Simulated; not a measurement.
# LiPt2: from the listed structure to its properties, part 2 of 3

This session takes LiPt2 and sets out to relax cell and atoms, compute bands, density of states and charges and compare with the cell as listed.

DFT r2SCAN, scalar-relativistic, plane waves, PAW. Earlier steps stand in the parts before.

### 4 Full relaxation

Contents of input.yaml:

```yaml
crystal:
  lattice:
    - [0.0, 3.6944200322, 3.6944200322]
    - [3.6944200322, 0.0, 3.6944200322]
    - [3.6944200322, 3.6944200322, 0.0]
  atoms:
    - { symbol: Li, position: [0.5, 0.5, 0.5] }
    - { symbol: Li, position: [0.75, 0.75, 0.75] }
    - { symbol: Pt, position: [0.125, 0.125, 0.125] }
    - { symbol: Pt, position: [0.625, 0.125, 0.125] }
    - { symbol: Pt, position: [0.125, 0.125, 0.625] }
    - { symbol: Pt, position: [0.125, 0.625, 0.125] }
basis:
  ecutwfc: 500
kpoints:
  mp_grid: { grid: [8, 8, 8] }
hamiltonian:
  xc: r2scan
scf:
  occupations: { method: gaussian, width: 0.1 }
output:
  forces: true
  stress: true
  eigenvalues: true
relax:
  adjacent_minimum: "off"
  f_tol: 0.005
  max_steps: 80
  cell: { stress_tol: 0.05 }
```

Started as:

```
$ dft run input.yaml --threads 1 --pin off --max-ram 2560MiB --backend cpu --events-out ev --progress --plain --runs-dir out
```

Output:

```text
Warning: RAYON_NUM_THREADS=1 ignored (pool sized by the plan → 1); use --threads N
Engine: dft, aarch64-unknown-linux-gnu
Pseudopotentials: kind: paw
Pseudopotential: Li, paw, valence charge 3, recommended cutoff 500 eV (meta_gga), Li.paw
Pseudopotential: Pt, paw, valence charge 18, recommended cutoff 500 eV (meta_gga), Pt.paw
Functional definition: r2SCAN
  parameter k0 = 0.174
  parameter k1 = 0.065
  parameter a1 = 4.9479
  exchange = r2scan_x(k0 = k0, k1 = k1, a1 = a1)
  correlation = r2scan_c
Crystal: 6 atoms, lattice volume = 100.848 Å³
Basis set: ecut = 500 eV, 2637 PW (Γ), exchange–correlation on 160×160×160 points (64 copies of the dense FFT grid, shifted against one another)
Bands: 47, of which v1, the nominal top of the filled ones, is band 39 counted from 1 (38 counted from 0)
Symmetry: 48 space group operations
Space group: Fd-3m (ITA 227), of the structure as read, at distance tolerance 4.7e-5 Å
k-points: 29 of 512
Non-local potential: Li, projectors of the file, l = 0: 3, l = 1: 2, l = 2: 1
Non-local potential: Pt, projectors of the file, l = 0: 3, l = 1: 2, l = 2: 2, l = 3: 1
PAW form: soft (Blöchl's): semilocal exchange-correlation on the pseudo side does not see the compensation charge
PAW frozen core: Pt, regenerated for the run's functional (the file was generated under x = pbe(κ = 0.804, μ = 0.2195149727645171), c = pbe(β = 0.06672455060314922))
PAW one-centre angular grid: Li, 302 points (default); XC on 327 of its mesh's 2665 points in the sphere
PAW one-centre angular grid: Pt, 590 points (default); XC on 160 Gauss nodes
Initial density: superposition of atomic densities (neutral atoms: chi_scale 0, normalization atom), corrected by the library's trained network
Initial wavefunctions: pseudopotential atomic-orbital guess
Functional: x = r2scan, c = r2scan; τ floored in thin density (d = 2e-4 eV/Å³)
SCF iter   1: F=—  HF=-50560.154375 eV  |F-HF|=—  |Δ(HF+E_count)|=         —  Δρ=1.27e-2  dr2=1.31e-1  dr2_τ=8.68e-2  ethr=1.77e-3  ⟨swp⟩=5.8  Hψ=4844  notcnv=0  defer=13
preconditioner: auto → LDOS  [metal: Δε(μ)=0.039 eV  Ē_g=7.921 eV  σ=0.100 eV  W_gap=0.21  n_scr=26 (ndim 8)  ℏωp=24.0 eV  f_vac=0.016  D(μ)=3.51/eV (n_scr^D=26)  β→1.0]
SCF iter   2: F=—  HF=-50560.228591 eV  |F-HF|=—  |Δ(HF+E_count)|=   7.42e-2  Δρ=1.03e-2  dr2=1.13e-1  dr2_τ=1.87e-2  ethr=1.68e-4  ⟨swp⟩=2.0  Hψ=2717  notcnv=0  defer=86
SCF iter   3: F=—  HF=-50560.198362 eV  |F-HF|=—  |Δ(HF+E_count)|=   3.02e-2  Δρ=1.39e-3  dr2=2.69e-3  dr2_τ=3.09e-4  ethr=1.45e-4  ⟨swp⟩=2.0  Hψ=2029  notcnv=0  defer=86
SCF iter   4: F=—  HF=-50560.197774 eV  |F-HF|=—  |Δ(HF+E_count)|=   5.89e-4  Δρ=1.99e-4  dr2=2.77e-5  dr2_τ=1.00e-5  ethr=3.45e-6  ⟨swp⟩=2.1  Hψ=1893  notcnv=0  defer=86
SCF iter   5: F=—  HF=-50560.197786 eV  |F-HF|=—  |Δ(HF+E_count)|=   1.21e-5  Δρ=4.90e-5  dr2=6.32e-7  dr2_τ=3.47e-7  ethr=3.55e-8  ⟨swp⟩=2.0  Hψ=2236  notcnv=0  defer=86
SCF iter   6: F=-50560.197787 eV  HF=-50560.197787 eV  |F-HF|=5.14e-8  |Δ(HF+E_count)|=   9.70e-7  Δρ=9.43e-6  dr2=7.39e-8  dr2_τ=9.87e-9  ethr=1.28e-10  ⟨swp⟩=9.4  Hψ=6035  notcnv=0
SCF 1 converged in 6 iterations: F = -50560.197787 eV  dr2 = 7.39e-8
relax step   1: F+E_penalty+E_count = -50560.19778702 eV  Δ(F+E_penalty+E_count) = +0.000e0 eV  max|allowed force component| = 6.867e-19 eV/Å  Δτ_max = 0.0000 Å  P = -0.549 GPa  Ω = 100.848 Å³  (6 SCF iters, dr2 threshold 1.00e-7 eV, accepted)
Crystal: 6 atoms, lattice volume = 100.047 Å³
Initial density: handed on by an earlier stage of this run
Initial wavefunctions: those handed on with the density
iter 1 solved again at ethr=1.52e-6 eV; its pass at ethr=3.10e-3 eV (dr2=1.18e-3 eV) is discarded
SCF iter   1: F=—  HF=-50560.189265 eV  |F-HF|=—  |Δ(HF+E_count)|=         —  Δρ=9.22e-4  dr2=1.42e-3  dr2_τ=8.83e-3  ethr=1.52e-6  ⟨swp⟩=2.0  Hψ=5532  notcnv=0
preconditioner: auto → LDOS  [metal: Δε(μ)=0.027 eV  Ē_g=7.925 eV  σ=0.100 eV  W_gap=0.15  n_scr=26 (ndim 8)  ℏωp=24.1 eV  f_vac=0.021  D(μ)=3.25/eV (n_scr^D=26)  β→1.0]
SCF iter   2: F=—  HF=-50560.198510 eV  |F-HF|=—  |Δ(HF+E_count)|=   9.24e-3  Δρ=1.40e-3  dr2=2.72e-3  dr2_τ=2.94e-4  ethr=1.52e-6  ⟨swp⟩=2.0  Hψ=2411  notcnv=0
SCF iter   3: F=—  HF=-50560.197854 eV  |F-HF|=—  |Δ(HF+E_count)|=   6.56e-4  Δρ=4.85e-4  dr2=2.91e-4  dr2_τ=8.50e-6  ethr=1.52e-6  ⟨swp⟩=2.0  Hψ=1919  notcnv=0
SCF iter   4: F=—  HF=-50560.197790 eV  |F-HF|=—  |Δ(HF+E_count)|=   6.47e-5  Δρ=1.95e-5  dr2=2.83e-7  dr2_τ=4.34e-8  ethr=7.69e-10  ⟨swp⟩=5.9  Hψ=6987  notcnv=0
SCF iter   5: F=-50560.197790 eV  HF=-50560.197790 eV  |F-HF|=1.12e-8  |Δ(HF+E_count)|=   5.90e-8  Δρ=5.28e-6  dr2=2.51e-8  dr2_τ=3.74e-9  ethr=3.63e-10  ⟨swp⟩=2.0  Hψ=4939  notcnv=0
SCF 2 converged in 5 iterations: F = -50560.197790 eV  dr2 = 2.51e-8
relax step   2: F+E_penalty+E_count = -50560.19778951 eV  Δ(F+E_penalty+E_count) = -2.493e-6 eV  max|allowed force component| = 7.517e-18 eV/Å  Δτ_max = 0.0000 Å  P = +0.645 GPa  Ω = 100.047 Å³  energy of the carried Pulay correction = +2.167e-4 eV  (5 SCF iters, dr2 threshold 6.00e-7 eV, rejected (line search))
Crystal: 6 atoms, lattice volume = 100.478 Å³
iter 1 solved again at ethr=4.38e-7 eV; its pass at ethr=3.10e-3 eV (dr2=3.42e-4 eV) is discarded
SCF iter   1: F=—  HF=-50560.195991 eV  |F-HF|=—  |Δ(HF+E_count)|=         —  Δρ=5.14e-4  dr2=4.45e-4  dr2_τ=2.57e-3  ethr=4.38e-7  ⟨swp⟩=2.0  Hψ=5440  notcnv=0
preconditioner: auto → LDOS  [metal: Δε(μ)=0.028 eV  Ē_g=7.891 eV  σ=0.100 eV  W_gap=0.16  n_scr=26 (ndim 8)  ℏωp=24.0 eV  f_vac=0.023  D(μ)=3.31/eV (n_scr^D=26)  β→1.0]
SCF iter   2: F=—  HF=-50560.198757 eV  |F-HF|=—  |Δ(HF+E_count)|=   2.77e-3  Δρ=7.91e-4  dr2=8.57e-4  dr2_τ=9.43e-5  ethr=4.38e-7  ⟨swp⟩=2.0  Hψ=2421  notcnv=0
SCF iter   3: F=—  HF=-50560.198547 eV  |F-HF|=—  |Δ(HF+E_count)|=   2.10e-4  Δρ=2.82e-4  dr2=9.80e-5  dr2_τ=2.86e-6  ethr=4.38e-7  ⟨swp⟩=2.0  Hψ=1924  notcnv=0
SCF iter   4: F=—  HF=-50560.198517 eV  |F-HF|=—  |Δ(HF+E_count)|=   3.02e-5  Δρ=1.33e-5  dr2=1.37e-7  dr2_τ=1.40e-8  ethr=1.26e-7  ⟨swp⟩=2.0  Hψ=1933  notcnv=0
SCF iter   5: F=—  HF=-50560.198530 eV  |F-HF|=—  |Δ(HF+E_count)|=   1.29e-5  Δρ=3.99e-6  dr2=1.33e-8  dr2_τ=2.95e-9  ethr=1.75e-10  ⟨swp⟩=2.0  Hψ=2474  notcnv=0
SCF iter   6: F=—  HF=-50560.198530 eV  |F-HF|=—  |Δ(HF+E_count)|=  5.31e-10  Δρ=5.77e-7  dr2=2.48e-10  dr2_τ=5.15e-11  ethr=1.71e-11  ⟨swp⟩=2.0  Hψ=1968  notcnv=0
SCF iter   7: F=—  HF=-50560.198530 eV  |F-HF|=—  |Δ(HF+E_count)|=  2.91e-11  Δρ=3.64e-7  dr2=1.23e-10  dr2_τ=9.51e-12  ethr=1.00e-12  ⟨swp⟩=4.0  Hψ=4778  notcnv=0
SCF iter   8: F=-50560.198530 eV  HF=-50560.198530 eV  |F-HF|=2.91e-11  |Δ(HF+E_count)|=  8.00e-11  Δρ=1.12e-7  dr2=1.18e-11  dr2_τ=8.51e-13  ethr=1.00e-12  ⟨swp⟩=3.0  Hψ=4449  notcnv=0
SCF 3 converged in 8 iterations: F = -50560.198530 eV  dr2 = 1.18e-11
relax step   3: F+E_penalty+E_count = -50560.19853004 eV  Δ(F+E_penalty+E_count) = -7.430e-4 eV  max|allowed force component| = 4.626e-18 eV/Å  Δτ_max = 0.0000 Å  P = -0.005 GPa  Ω = 100.478 Å³  energy of the carried Pulay correction = +9.989e-5 eV  (8 SCF iters, accepted)
Initial wavefunctions: pseudopotential atomic-orbital guess (no wavefunctions were taken with the density)
iter 1 solved again at ethr=6.73e-8 eV; its pass at ethr=3.10e-3 eV (dr2=5.25e-5 eV) is discarded
SCF iter   1: F=—  HF=-50560.198436 eV  |F-HF|=—  |Δ(HF+E_count)|=         —  Δρ=7.43e-6  dr2=7.04e-9  dr2_τ=8.31e-8  ethr=6.73e-8  ⟨swp⟩=3.0  Hψ=7943  notcnv=0
eigensolver tolerance schedule: the retry pair's looser diagonalisation over-reported the residual by 7461.05 of it (diagonalisation noise at 0.19 of the residual, at the tolerance the schedule requests for it); recorded, not acted on — ethr = c·dr2/N_el stays at c = 1.0e-1
preconditioner: auto → LDOS  [metal: Δε(μ)=0.028 eV  Ē_g=7.892 eV  σ=0.100 eV  W_gap=0.16  n_scr=26 (ndim 8)  ℏωp=24.0 eV  f_vac=0.023  D(μ)=3.29/eV (n_scr^D=26)  β→1.0]
SCF iter   2: F=—  HF=-50560.198435 eV  |F-HF|=—  |Δ(HF+E_count)|=   4.45e-7  Δρ=8.97e-7  dr2=6.21e-10  dr2_τ=2.29e-10  ethr=9.02e-12  ⟨swp⟩=2.9  Hψ=2835  notcnv=0
SCF iter   3: F=—  HF=-50560.198435 eV  |F-HF|=—  |Δ(HF+E_count)|=  1.16e-10  Δρ=2.61e-7  dr2=7.60e-11  dr2_τ=6.95e-12  ethr=1.00e-12  ⟨swp⟩=7.0  Hψ=5641  notcnv=0
SCF iter   4: F=-50560.198435 eV  HF=-50560.198435 eV  |F-HF|=2.91e-11  |Δ(HF+E_count)|=  1.46e-11  Δρ=8.09e-8  dr2=6.35e-12  dr2_τ=1.38e-12  ethr=1.00e-12  ⟨swp⟩=4.0  Hψ=4339  notcnv=0
SCF 4 converged in 4 iterations: F = -50560.198435 eV  dr2 = 6.35e-12
relax step   4: F+E_penalty+E_count = -50560.19843515 eV  Δ(F+E_penalty+E_count) = +9.489e-5 eV  max|allowed force component| = 7.903e-18 eV/Å  Δτ_max = 0.0000 Å  P = -0.006 GPa  Ω = 100.478 Å³  stress off target by 5.68e-3 GPa  SCF on the basis re-selected at this cell (its energy is not comparable with the rows above)  (4 SCF iters)
basis re-selected at this cell: Δ(F+E_penalty+E_count) = +9.489e-5 eV, ΔP = -0.001 GPa vs the last step (what re-selecting the basis moved, of the pressure what is left beyond the Pulay correction that the steps carried, after the strain that the cell walked since its last selection, with what the two solves' SCF thresholds leave and, on support functions, any second-order correction that the steps lacked; it is no measure of the basis error at this ecutwfc). This SCF's stress stands 5.68e-3 GPa from its target on what of the cell is left free (relax.cell.stress_tol is 5.00e-2 GPa) and its largest allowed force component is 7.90e-18 eV/Å (relax.f_tol is 5.00e-3 eV/Å): within both
SCF converged after 4 iterations
Free energy (F): -50560.198435 eV
Harris-Foulkes:  -50560.198435 eV  (|F-HF|=2.91e-11)
Internal energy: -50560.181966 eV  (E = F + TS)
E sigma→0 (E₀):  -50560.190201 eV
Entropy (-TS):   -0.016469 eV (-2.745 meV/atom)
Fermi energy:    13.516627 eV
--- Per-component energies (eV) ---
  E_band       = -1358.293178
  E_kinetic    = 2598.712299
  E_local      = -10036.699525  (includes V_loc(G=0)·N_el)
  E_nonlocal   = 739.652515
  E_hartree    = 3930.896458
  E_xc         = -1023.168740
  E_vxc        = -1384.894288  (∫ρ·V_xc dr)
  E_paw        = -37964.463468  (= ΣΔE_a)
  E_vpaw       = -1226.906782  (= ΣTr[D̂ρ^β])
  E_aug_tail   = 0.000394  (compensation charges beyond the density's cutoff)
  E_vtau       = 90.049583  (kinetic-family band-sum trace: ∫τ·v_τ [+ j·A + Jᵃ·Aᵃ] dr)
  E_ewald      = -8804.185923
  E_core_change = -0.925978  (= ΣΔE_core)
  E_smearing   = -0.016469  (= −TS)
  E_closure    = -0.000000  (closes the sum)
  Σ components = -50560.198435   (vs F -50560.198435, Δ=0.00e0)
--- Forces (eV/Å), atoms counted from 1 ---
  atom   1  Li    -0.00000000    -0.00000000    -0.00000000
  atom   2  Li     0.00000000     0.00000000     0.00000000
  atom   3  Pt     0.00000000    -0.00000000    -0.00000000
  atom   4  Pt     0.00000000    -0.00000000     0.00000000
  atom   5  Pt     0.00000000    -0.00000000    -0.00000000
  atom   6  Pt     0.00000000    -0.00000000     0.00000000
  max |Σ_I F_I| component: 4.63e-18 eV/Å
--- Stress (GPa, compression-positive) ---
       -0.005682       0.000000       0.000000
        0.000000      -0.005682       0.000000
        0.000000       0.000000      -0.005682
  P = ⅓ Tr σ = -0.0057 GPa (-0.057 kbar)
--- Band table (eV; the first three rows and the last of 29) ---
  k-point 0: bands = ["-86.5864", "-86.5258", "-86.5258", "-86.5258", "-40.9914", "-40.4235", "-40.4235", "-40.4235", "-40.1325", "-40.1325", "-39.9585", "-39.9585", "-39.9585", "-39.8537", "-39.8537", "-39.8537", "-33.7352", "-33.7286", "4.2204", "7.4034", "7.4303", "7.4303", "7.4303", "8.7132", "8.7132", "9.1259", "9.1259", "9.1259", "12.5393", "12.5393", "12.5393", "12.5695", "12.5695", "12.5695", "12.7976", "12.7976", "15.1737", "15.2279", "15.2279", "15.2279", "15.5754", "15.5754", "15.5754", "18.8370", "18.8370", "20.4972", "20.4972"]
  k-point 1: bands = ["-86.5847", "-86.5275", "-86.5258", "-86.5258", "-40.9720", "-40.4265", "-40.4166", "-40.4166", "-40.1281", "-40.1281", "-39.9768", "-39.9611", "-39.9611", "-39.8630", "-39.8630", "-39.8537", "-33.7350", "-33.7288", "4.3743", "7.4708", "7.5167", "7.5364", "7.5364", "8.7747", "8.7747", "9.1317", "9.2273", "9.2273", "12.1661", "12.3994", "12.3994", "12.4949", "12.4949", "12.5592", "12.6953", "12.6953", "14.4346", "14.4346", "14.4602", "15.2279", "15.5360", "16.2113", "16.2113", "18.6677", "18.6677", "20.7080", "20.7080"]
  k-point 2: bands = ["-86.5801", "-86.5321", "-86.5258", "-86.5258", "-40.9208", "-40.4362", "-40.3994", "-40.3994", "-40.1140", "-40.1140", "-40.0229", "-39.9718", "-39.9718", "-39.8849", "-39.8849", "-39.8537", "-33.7344", "-33.7293", "4.7826", "7.6193", "7.8007", "7.8007", "7.8321", "8.9667", "8.9667", "9.1636", "9.5524", "9.5524", "11.3054", "11.7870", "11.7870", "12.3278", "12.3278", "12.5346", "12.6271", "12.6271", "12.8015", "13.4636", "13.4636", "15.2277", "15.7348", "16.6193", "16.6193", "18.6351", "18.6351", "21.1744", "21.1744"]
  k-point 28: bands = ["-86.5562", "-86.5562", "-86.5258", "-86.5258", "-40.6580", "-40.6580", "-40.3194", "-40.3194", "-40.1047", "-40.1047", "-40.0416", "-40.0416", "-39.9562", "-39.9562", "-39.9158", "-39.9158", "-33.7318", "-33.7318", "7.0652", "7.0652", "8.6127", "8.6127", "9.3457", "9.3457", "9.5233", "9.5233", "10.0788", "10.0788", "10.4135", "10.4135", "10.5298", "10.5298", "11.3888", "11.3888", "11.7950", "11.7950", "12.4117", "12.4117", "13.2566", "13.2566", "14.5824", "14.5824", "18.7972", "18.7972", "20.7641", "20.7641", "24.0530"]
--- Relaxed structure (3 steps of the walk, 2 accepted, 1 SCFs on fresh bases) ---
  F+E_penalty+E_count = -50560.19843515 eV   max|allowed force component| = 7.903e-18 eV/Å   (the final SCF, on the basis selected at the relaxed cell)
  cell:  # Å, volume = 100.4782 Å³
    - [-1.0190744065791179e-34, 3.6898941582279647, 3.6898941582279647]
    - [3.6898941582279647, -6.687675793175461e-35, 3.6898941582279647]
    - [3.6898941582279647, 3.6898941582279647, -1.751534136307859e-35]
  atoms:
    - { symbol: Li, position: [0.5, 0.5, 0.5] }
    - { symbol: Li, position: [0.75, 0.75, 0.75] }
    - { symbol: Pt, position: [0.125, 0.125, 0.125] }
    - { symbol: Pt, position: [0.625, 0.125, 0.125] }
    - { symbol: Pt, position: [0.125, 0.125, 0.625] }
    - { symbol: Pt, position: [0.125, 0.625, 0.125] }
```

Wall time 61 s (1 thread of Arm Neoverse V2, shared host); peak memory 0.72 GiB.

Step by step:

```csv
step,E - E(step 1) (eV/cell),largest force component (eV/Å),pressure (GPa),volume (Å³)
1,0.0000,0.0000,-0.55,100.85
2,0.0000,0.0000,0.64,100.05
3,-0.0007,0.0000,0.00,100.48
4,-0.0006,0.0000,-0.01,100.48
```

Step 1 is the start. Step 4 repeats the geometry before it on a plane-wave basis chosen anew for that cell, so its energy need not be comparable with the rows above. Step 2 was tried and not accepted.

Lengths and angles in the start's conventional setting:

|  | before | after | change |
| --- | --- | --- | --- |
| a (Å) | 7.389 | 7.380 | -0.1 % |
| b (Å) | 7.389 | 7.380 | -0.1 % |
| c (Å) | 7.389 | 7.380 | -0.1 % |
| volume (Å³/atom) | 16.81 | 16.75 | -0.4 % |
| shortest distance (Å) | 2.612 | 2.609 | -0.1 % |
| space group (0.01 Å) | Fd-3m | Fd-3m | same |

The run keeps the 48 symmetry operations of the start, so it could not have lowered the symmetry.

### 5 Static run: bands, density of states and charges

Contents of input.yaml:

```yaml
crystal:
  lattice:
    - [0.0, 3.6898941582, 3.6898941582]
    - [3.6898941582, 0.0, 3.6898941582]
    - [3.6898941582, 3.6898941582, 0.0]
  atoms:
    - { symbol: Li, position: [0.5, 0.5, 0.5] }
    - { symbol: Li, position: [0.75, 0.75, 0.75] }
    - { symbol: Pt, position: [0.125, 0.125, 0.125] }
    - { symbol: Pt, position: [0.625, 0.125, 0.125] }
    - { symbol: Pt, position: [0.125, 0.125, 0.625] }
    - { symbol: Pt, position: [0.125, 0.625, 0.125] }
basis:
  ecutwfc: 500
kpoints:
  mp_grid: { grid: [8, 8, 8] }
  band_path:
    path:
      - [[0.0, 0.0, 0.0], [0.5, 0.0, 0.5], [0.625, 0.25, 0.625]]
      - [[0.375, 0.375, 0.75], [0.0, 0.0, 0.0], [0.5, 0.5, 0.5], [0.5, 0.25, 0.75], [0.5, 0.0, 0.5]]
    npoints: 14
hamiltonian:
  xc: r2scan
scf:
  occupations: { method: gaussian, width: 0.1 }
  n_extra_bands: 15
output:
  forces: true
  stress: true
  eigenvalues: true
  populations: true
  dos: { projected: true, de: 0.02, nscf_kmesh: { grid: [12, 12, 12] } }
  bader: true
```

Started as:

```
$ dft run input.yaml --threads 1 --pin off --max-ram 2560MiB --backend cpu --events-out ev --progress --plain --runs-dir out
```

Output, cut to the lines that bear on the results:

```text
Warning: RAYON_NUM_THREADS=1 ignored (pool sized by the plan → 1); use --threads N
scf.n_extra_bands = 15 over 39 filled bands (N_el = 78.0): the run solves 54 bands
[...]
[... 4 set-up lines as earlier in the session ...]
[...]
Crystal: 6 atoms, lattice volume = 100.478 Å³
[...]
  site symbol       q [e]
     0     Li      2.4704
     1     Li      2.4704
     2     Pt     18.1265
     3     Pt     18.1265
     4     Pt     18.1265
     5     Pt     18.1265
  spilling = 0.007093 (of n_electrons = 78.000000)
--- Bader charges: 6 sites ---
  site symbol  charge [e]  shift [e]
     0     Li      0.9031     0.0003
     1     Li      0.9031     0.0003
     2     Pt     -0.4515     0.0001
     3     Pt     -0.4515     0.0001
     4     Pt     -0.4515     0.0001
     5     Pt     -0.4515     0.0001
  estimated error of the sums over rays = 1.3e-4 e
```

Run time: 82 s. Hardware: 1 thread of Arm Neoverse V2, shared host; peak memory 0.74 GiB.

Per atom:

```
atom  Löwdin electrons  Bader charge (e)  Bader volume (Å³)
 Li1              2.47             +0.90                3.9
 Li2              2.47             +0.90                3.9
 Pt3             18.13             -0.45               23.2
 Pt4             18.13             -0.45               23.2
 Pt5             18.13             -0.45               23.2
 Pt6             18.13             -0.45               23.2
```

The Löwdin counts miss 0.55 of the 78 electrons, which the atomic orbitals do not span, so they are no charges.

bands.tsv at the labelled points (eV, zero at the Fermi level; the bands nearest the Fermi level):

```tsv
point	band 36	band 37	band 38	band 39	band 40	band 41	band 42	band 43
Γ	-0.72	1.66	1.71	1.71	1.71	2.06	2.06	2.06
X	-2.22	-1.04	-1.04	-0.79	-0.79	2.83	2.83	3.17
U	-1.72	-1.17	-1.05	-0.72	-0.38	0.83	2.85	3.27
K	-1.72	-1.17	-1.05	-0.72	-0.38	0.83	2.85	3.27
Γ	-0.72	1.66	1.71	1.71	1.71	2.06	2.06	2.06
L	-1.05	-1.02	-0.74	-0.74	1.71	2.38	3.10	3.10
W	-1.72	-1.10	-1.10	-0.26	-0.26	1.07	1.07	5.28
X	-2.22	-1.04	-1.04	-0.79	-0.79	2.83	2.83	3.17
```

States per cell in windows of 1 eV, from dos.tsv and pdos.tsv (zero at the Fermi level):

| from | to | total | Li 2s | Pt 6s | Pt 5d |
| --- | --- | --- | --- | --- | --- |
| -8 | -7 | 1.06 | 0.02 | 0.50 | 0.52 |
| -7 | -6 | 0.78 | 0.01 | 0.23 | 0.52 |
| -6 | -5 | 5.11 | 0.16 | 0.70 | 4.21 |
| -5 | -4 | 6.89 | 0.19 | 0.62 | 6.01 |
| -4 | -3 | 7.66 | 0.26 | 0.60 | 6.67 |
| -3 | -2 | 6.06 | 0.11 | 0.54 | 5.25 |
| -2 | -1 | 9.00 | 0.08 | 0.53 | 8.24 |
| -1 | 0 | 4.58 | 0.02 | 0.27 | 4.19 |
| 0 | 1 | 2.00 | 0.12 | 0.20 | 1.51 |
| 1 | 2 | 2.16 | 0.41 | 0.35 | 1.04 |
| 2 | 3 | 1.93 | 0.50 | 0.24 | 0.37 |
| 3 | 4 | 1.78 | 0.11 | 0.25 | 0.33 |
| 4 | 5 | 0.99 | 0.08 | 0.09 | 0.10 |
| 5 | 6 | 1.23 | 0.06 | 0.21 | 0.11 |

A further 37 or so states lie below the table's range.

(Continued in part 3 of 3.)
